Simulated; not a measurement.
# C5H4F6: single points with varied inputs, part 2 of 2

Gaussian basis; the settings change from run to run. Earlier steps stand in the parts before.

## Step 9: wB97M-V/aug-cc-pVDZ

File in.yaml:

```yaml
crystal:
  periodic: [false, false, false]
  atoms:
    - {symbol: F, position_ang: [1.438819, -0.915416, -1.717592]}
    - {symbol: C, position_ang: [0.336097, -0.853640, -0.899630]}
    - {symbol: C, position_ang: [-0.461807, 0.440335, -1.132466]}
    - {symbol: F, position_ang: [-1.776283, 0.133335, -1.366888]}
    - {symbol: C, position_ang: [-0.331666, 1.214447, 0.177966]}
    - {symbol: F, position_ang: [-1.352993, 2.073006, 0.409647]}
    - {symbol: C, position_ang: [-0.197161, 0.127845, 1.239978]}
    - {symbol: F, position_ang: [-1.385332, -0.448719, 1.496332]}
    - {symbol: F, position_ang: [0.288027, 0.598790, 2.405983]}
    - {symbol: C, position_ang: [0.748355, -0.869138, 0.568050]}
    - {symbol: F, position_ang: [0.674365, -2.109179, 1.125561]}
    - {symbol: H, position_ang: [-0.312976, -1.706715, -1.114718]}
    - {symbol: H, position_ang: [-0.076577, 0.990867, -1.992896]}
    - {symbol: H, position_ang: [0.612530, 1.773330, 0.164841]}
    - {symbol: H, position_ang: [1.774804, -0.500049, 0.665133]}
basis:
  gaussian: {orbitals: aug-cc-pVDZ}
hamiltonian: {xc: {name: wB97M-V}}
```

The run is started by

```sh
$ dft run in.yaml --threads 4 --pin off --events-out ev --progress --plain --max-ram 63488MiB --backend cuda --devices 0, --max-vram 37GiB
```

What it wrote, cut to the lines that bear on the results:

```text
Functional definition: wB97M-V
  name "wB97M-V"
  cite "Mardirossian & Head-Gordon, J. Chem. Phys. 144, 214110 (2016) doi:10.1063/1.4952647"
  cite "Becke, J. Chem. Phys. 107, 8554 (1997) doi:10.1063/1.475007"
  cite "Vydrov & Van Voorhis, J. Chem. Phys. 133, 244103 (2010) doi:10.1063/1.3521275"
  # Of w^i u^j: cxij and so on, Table III.
[...]
  gx(w, u) = 1 - cx + cx01*u + cx10*w
  gss(w, u) = css00 + css04*u^4 + css10*w + css20*w^2 + css43*w^4*u^3
  gos(w, u) = cos00 + cos10*w + (cos20 + cos21*u)*w^2 + (cos60 + cos61*u)*w^6
[...]
      + integral(e_c_pw_mod_opposite_spin*gos(b97_w_opposite, b97_u_opposite)) + vv10(b, c)
2506 factors; their error is unknown
983 factors; integrals over basis functions are off by at most 9.0e-7 eV
[...]
mean field -21548.15323418 eV, -791.8800254934 hartree, gradient 3.3e-5 eV, S^2 0.000000; 0 other end points of the search recorded, 0 dependent functions left out
reference -21548.15332614 eV, -791.8800288727 hartree; 44, 44 occupied and 245, 245 virtual orbitals, 2506 factors
Total energy: -21548.15332614 eV, -791.8800288727 hartree
```

It took 6 s on 1 × H100 (card shared with other runs) with 4 threads of AMD EPYC 7R13, shared host; peak host memory 1 GiB.

## Step 10: BCCD(T)/STO-3G

Set apart from the defaults: multiplicity 3, a grid of angular degree 47, the search for lower states set to full.

in.yaml, as its differences from that of step 9:

```diff
@@ -19,3 +19,6 @@
 basis:
-  gaussian: {orbitals: aug-cc-pVDZ}
-hamiltonian: {xc: {name: wB97M-V}}
+  gaussian: {orbitals: STO-3G, final_grid: {core_spheres: 20, valence_spheres: 16, degree: 47}}
+magnetization: {spin_polarized: true, initial_magnetization: 2}
+hamiltonian: {xc: {name: HF}}
+correlation: {method: bccd_t}
+scf: {lower_state_search: full}
```

The run is started by

```sh
$ dft run in.yaml --threads 4 --pin off --events-out ev --progress --plain --max-ram 63488MiB --backend cpu
```

What it wrote, cut to the lines that bear on the results:

```text
Functional definition: HF
  name "HF"
  cite "Fock, Z. Phys. 61, 126 (1930) doi:10.1007/BF01340294"
  parent pbe
[...]
877 factors; integrals over basis functions are off by at most 3.9e-5 eV
[...]
mean field -21149.11944487 eV, -777.2158042110 hartree, gradient 2.7e-9 eV, S^2 2.008462; 20 other end points of the search recorded, 0 dependent functions left out
determinant -21149.11944487 eV, -777.2158042110 hartree, with singles and doubles -21160.00086824 eV, -777.6156891441 hartree
determinant -21149.11576786 eV, -777.2156690832 hartree, with singles and doubles -21159.94879362 eV, -777.6137754372 hartree
determinant -21149.11262680 eV, -777.2155536515 hartree, with singles and doubles -21159.92989898 eV, -777.6130810718 hartree
determinant -21148.75590724 eV, -777.2024444495 hartree, with singles and doubles -21159.67989706 eV, -777.6038936708 hartree
[...]
determinant -21148.75590724 eV, -777.2024444495 hartree, with singles and doubles -21159.65548462 eV, -777.6029965301 hartree
determinant -21146.23658516 eV, -777.1098610708 hartree, with singles and doubles -21159.81751099 eV, -777.6089508893 hartree
determinant -21146.20997698 eV, -777.1088832381 hartree, with singles and doubles -21159.64471741 eV, -777.6026008423 hartree
11 core orbitals not correlated: weight in the atoms' cores, before any rotation towards them, 1.000 or more for the frozen orbitals, at most 0.000 for the correlated occupied ones
reference -21149.11944487 eV, -777.2158042110 hartree; 34, 32 occupied and 14, 16 virtual orbitals, 877 factors
second order -8.39309196 eV of doubles, -0.00000000 eV of singles
cycle   1  -11.01056669 eV  change   -7.2e-2 eV  update   6.6e-2
[...]
cycle  30  -10.89624222 eV  change    4.7e-6 eV  update   1.8e-5
perturbative correction -0.33633519 eV, -0.0123600904 hartree
Total energy: -21160.35202228 eV, -777.6285938172 hartree
```

Wall time 79 s (4 threads of AMD EPYC 7R13, shared host); peak memory 0.54 GiB.

⟨S²⟩ 2.008.

## Step 11: The runs in one table

```
              level  charge  multiplicity  geometry  functions  energy (eV)   time
  revPBE0/def2-TZVP       1             2    shaken        365   -21528.486  6.5 s
  wB97X-V/6-31++G**       0             1    shaken        233   -21541.132   11 s
      BHLYP/cc-pVDZ       0             1    shaken        174   -21538.404  3.6 s
B2PLYP/ANO-RCC-VTZP       1             2   relaxed        386   -21552.254   10 s
B2GP-PLYP/6-31++G**       0             1   relaxed        233   -21529.010   28 s
  PBE0-DH/def2-SVPD       0             1   relaxed        270   -21512.435   85 s
B3LYP5/ANO-RCC-VTZP       0             1   relaxed        386   -21568.020    8 s
wB97M-V/aug-cc-pVDZ       0             1   relaxed        289   -21548.153    6 s
     BCCD(T)/STO-3G       0             3   relaxed         59   -21160.352   79 s
```

## Step 12: Summary of results

What follows sums up all 2 parts.

```
                                         quantity                    value
                                             runs                        9
                                         quickest     BHLYP/cc-pVDZ, 3.6 s
                                          slowest  PBE0-DH/def2-SVPD, 85 s
spread of total energies, same state and geometry                  55.6 eV
                  dipole, same state and geometry           2.86 to 3.01 D
```

In words: Run time spans a factor of 24, from BHLYP/cc-pVDZ to PBE0-DH/def2-SVPD. The jobs differ in tasks and options as well as level. Total energies at one charge and spin differ by 56 eV between levels, so only differences within one level mean anything. At the PBE0-D4/def2-TZVP geometry and in the same state, the sound runs without point charges leave forces up to 0.82 eV/Å (B2GP-PLYP/6-31++G**), against 14.3 eV/Å where the atoms were moved. At that geometry and state the dipole changes by 5 % between the lowest and highest value.
